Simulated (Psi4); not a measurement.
**BrCl (bromine chloride) at B3LYP/6-31G(d) (spherical functions)**

Aim: the vertical electron affinity of BrCl (bromine chloride) at B3LYP/6-31G* (spherical functions), from 2 runs. 

Program for the calculation: Psi4 1.11.

2 further runs of the same task are left out: 2 set aside as unsound or not needed.

**Experimental background.**

From NIST CCCBDB, for the gas: dipole moment 0.52 D.

The results are compared with them further down.

## Step 1: The structure to begin with

BrCl has 2 atoms, charge 0, and is taken as a singlet. SMILES: `ClBr`. The bond length is the measured one.

Bond lengths: Cl1–Br2 2.136 Å.

## Step 2: The energy at B3LYP/6-31G(d) (spherical functions)

The input, calc.py:

```python
import psi4

psi4.set_memory('1600 MB')
psi4.set_num_threads(1)
psi4.set_output_file('run.log', False)

geom = psi4.geometry("""
0 1
Cl
Br 1 2.136065
units angstrom
symmetry c1
no_reorient
no_com
""")

psi4.set_options({
    'basis': '6-31G*',
    'puream': True,
    'e_convergence': 1e-09,
    'd_convergence': 1e-08,
    'scf_type': 'pk',
    'dft_radial_points': 99,
    'dft_spherical_points': 590,
})

energy_value, wavefunction = psi4.energy('B3LYP', return_wfn=True)
psi4.oeprop(wavefunction, 'QUADRUPOLE', 'DIPOLE', 'MULLIKEN_CHARGES')
print('E =', round(energy_value, 9))
```

The run is started by

```console
python calc.py
```

run.log:

```text
[...]
  Running in c1 symmetry.
[...]
  Nuclear repulsion =  147.402087646513593
[...]
  Multiplicity = 1
[...]
  Nalpha       = 26
  Nbeta        = 26
[...]
    Number of basis functions: 50
[...]
   @RKS iter   1: -3033.78157429875955   -1.26155e+00   2.83599e-02 DIIS/ADIIS
[...]
   @RKS iter  10: -3034.04019141463641    4.54747e-13   8.35264e-10 DIIS
[...]
    Orbital Energies [Eh]
    ---------------------
    Doubly Occupied:
       1A   -482.868726     2A   -101.570448     3A    -62.564019
       4A    -56.384782     5A    -56.378993     6A    -56.378993
       7A     -9.502121     8A     -8.760960     9A     -7.268015
      10A     -7.253905    11A     -7.253905    12A     -6.595673
      13A     -6.575402    14A     -6.575402    15A     -2.688521
      16A     -2.682881    17A     -2.682881    18A     -2.666940
      19A     -2.666939    20A     -0.904573    21A     -0.753863
      22A     -0.455511    23A     -0.389785    24A     -0.389785
      25A     -0.296585    26A     -0.296585
[...]
  @RKS Final Energy: -3034.04019141463641
   => Energetics <=
    Nuclear Repulsion Energy =            147.4020876465135927
    One-Electron Energy =               -4509.6082984450422373
    Two-Electron Energy =                1424.3434517992036490
    DFT Exchange-Correlation Energy =     -96.1774324153114151
    Empirical Dispersion Energy =           0.0000000000000000
    VV10 Nonlocal Energy =                  0.0000000000000000
    Total Energy =                      -3034.0401914146364106
[...]
 Multipole Moments:
 ------------------------------------------------------------------------------------
     Multipole            Electronic (a.u.)      Nuclear  (a.u.)        Total (a.u.)
 ------------------------------------------------------------------------------------
 L = 1.  Multiply by 2.5417464519 to convert [e a0] to [Debye]
 Dipole X            :         -0.0000000            0.0000000           -0.0000000
 Dipole Y            :         -0.0000000            0.0000000           -0.0000000
 Dipole Z            :          4.3849462           -4.1717849            0.2131613
 Magnitude           :                                                    0.2131613
 L = 2.  Multiply by 1.3450342976 to convert [e a0^2] to [Debye ang]
 Quadrupole XX       :        -23.1589720            0.0000000          -23.1589720
 Quadrupole XY       :         -0.0000000            0.0000000           -0.0000000
[...]
  Mulliken Charges: (a.u.)
   Center  Symbol    Alpha    Beta     Spin     Total
       1    CL     8.52488  8.52488  0.00000 -0.04976
       2    BR    17.47512 17.47512  0.00000  0.04976
   Total alpha = 26.00000, Total beta = 26.00000, Total charge =  0.00000
```

The script printed:

```text
E = -3034.040191415
```

Wall time 8.1 s (1 thread of AMD EPYC 7R43 (Zen 3), shared host); peak memory 0.34 GiB.

## Step 3: The doublet anion: energy and gradient at UB3LYP/6-31G(d) (spherical functions)

The input, brcl.in:

```
memory 1600 MB

molecule m {
  -1 2
  Cl
  Br 1 2.136065
  symmetry c1
  no_reorient
  no_com
}

set {
  basis 6-31G*
  reference uks
  puream true
  e_convergence 1e-09
  d_convergence 1e-08
  scf_type pk
  dft_radial_points 99
  dft_spherical_points 590
  maxiter 100
}

E, wfn = gradient("b3lyp", return_wfn=True)
oeprop(wfn, "MULLIKEN_CHARGES", "QUADRUPOLE", "DIPOLE", title="B3LYP")
```

The run is started by

```console
psi4 -n 1 brcl.in brcl.out
```

brcl.out:

```text
[...]
  Running in c1 symmetry.
[...]
  Nuclear repulsion =  147.402087646513593
[...]
  Multiplicity = 2
[...]
  Nalpha       = 27
  Nbeta        = 26
[...]
    Number of basis functions: 50
[...]
   @UKS iter   1: -3033.70294710239386   -1.18292e+00   2.98922e-02 DIIS/ADIIS
[...]
   @UKS iter  11: -3034.07417849513968    1.81899e-12   1.06583e-09 DIIS
[...]
   @S^2 Observed:                7.514210049E-01
[...]
  @UKS Final Energy: -3034.07417849513968
   => Energetics <=
    Nuclear Repulsion Energy =            147.4020876465135927
    One-Electron Energy =               -4524.9355893944230047
    Two-Electron Energy =                1439.9067820029106315
    DFT Exchange-Correlation Energy =     -96.4474587501413936
    Empirical Dispersion Energy =           0.0000000000000000
    VV10 Nonlocal Energy =                  0.0000000000000000
    Total Energy =                      -3034.0741784951401314
[...]
  -Total Gradient:
     Atom            X                  Y                   Z
    ------   -----------------  -----------------  -----------------
       1        0.000000000000     0.000000000000     0.156889647345
       2       -0.000000000000     0.000000000003    -0.156894095261
[...]
 Multipole Moments:
 ------------------------------------------------------------------------------------
     Multipole            Electronic (a.u.)      Nuclear  (a.u.)        Total (a.u.)
 ------------------------------------------------------------------------------------
 L = 1.  Multiply by 2.5417464519 to convert [e a0] to [Debye]
 Dipole X            :         -0.0000000            0.0000000           -0.0000000
 Dipole Y            :         -0.0000000            0.0000000           -0.0000000
 Dipole Z            :          4.7145260           -4.1717849            0.5427411
 Magnitude           :                                                    0.5427411
 L = 2.  Multiply by 1.3450342976 to convert [e a0^2] to [Debye ang]
 Quadrupole XX       :        -25.7140962            0.0000000          -25.7140962
 Quadrupole XY       :         -0.0000000            0.0000000           -0.0000000
[...]
  Mulliken Charges: (a.u.)
   Center  Symbol    Alpha    Beta     Spin     Total
       1    CL     8.93393  8.52546  0.40847 -0.45939
       2    BR    18.06607 17.47454  0.59153 -0.54061
   Total alpha = 27.00000, Total beta = 26.00000, Total charge = -1.00000
    Psi4 run time: 0:00:10.39
```

Wall time 13 s (1 thread of AMD EPYC 7R43 (Zen 3), shared host); peak memory 0.34 GiB.

## Step 4: Summary of results

Level: B3LYP/6-31G* (spherical functions).

| quantity | value |
| --- | --- |
| singlet BrCl: total energy | -3034.04019 Eh |
| singlet BrCl: dipole moment | 0.54 D |
| singlet BrCl: HOMO energy | -8.07 eV |
| singlet BrCl: LUMO energy | -3.67 eV |
| singlet BrCl: HOMO–LUMO gap | 4.40 eV |
| doublet anion: total energy | -3034.07418 Eh |
| doublet anion: HOMO energy (highest over α and β) | 1.80 eV |
| doublet anion: LUMO energy (lowest over α and β) | 4.31 eV |
| doublet anion: ⟨S²⟩ | 0.751 |
| doublet anion: largest force on an atom | 8.068 eV/Å |
| vertical electron affinity (to the doublet anion) | 0.925 eV |

What this shows: At fixed nuclei the extra electron is bound by 0.92 eV (21.3 kcal/mol). The basis has no diffuse functions, so the error can be as large as this value. At B3LYP/6-31G*: The measured dipole moment is 0.52 D (NIST CCCBDB); the computed value is 0.02 D (4 %) too high. The HOMO (doublet anion) lies at positive energy, 1.80 eV; only total energies tell whether the electron is bound.
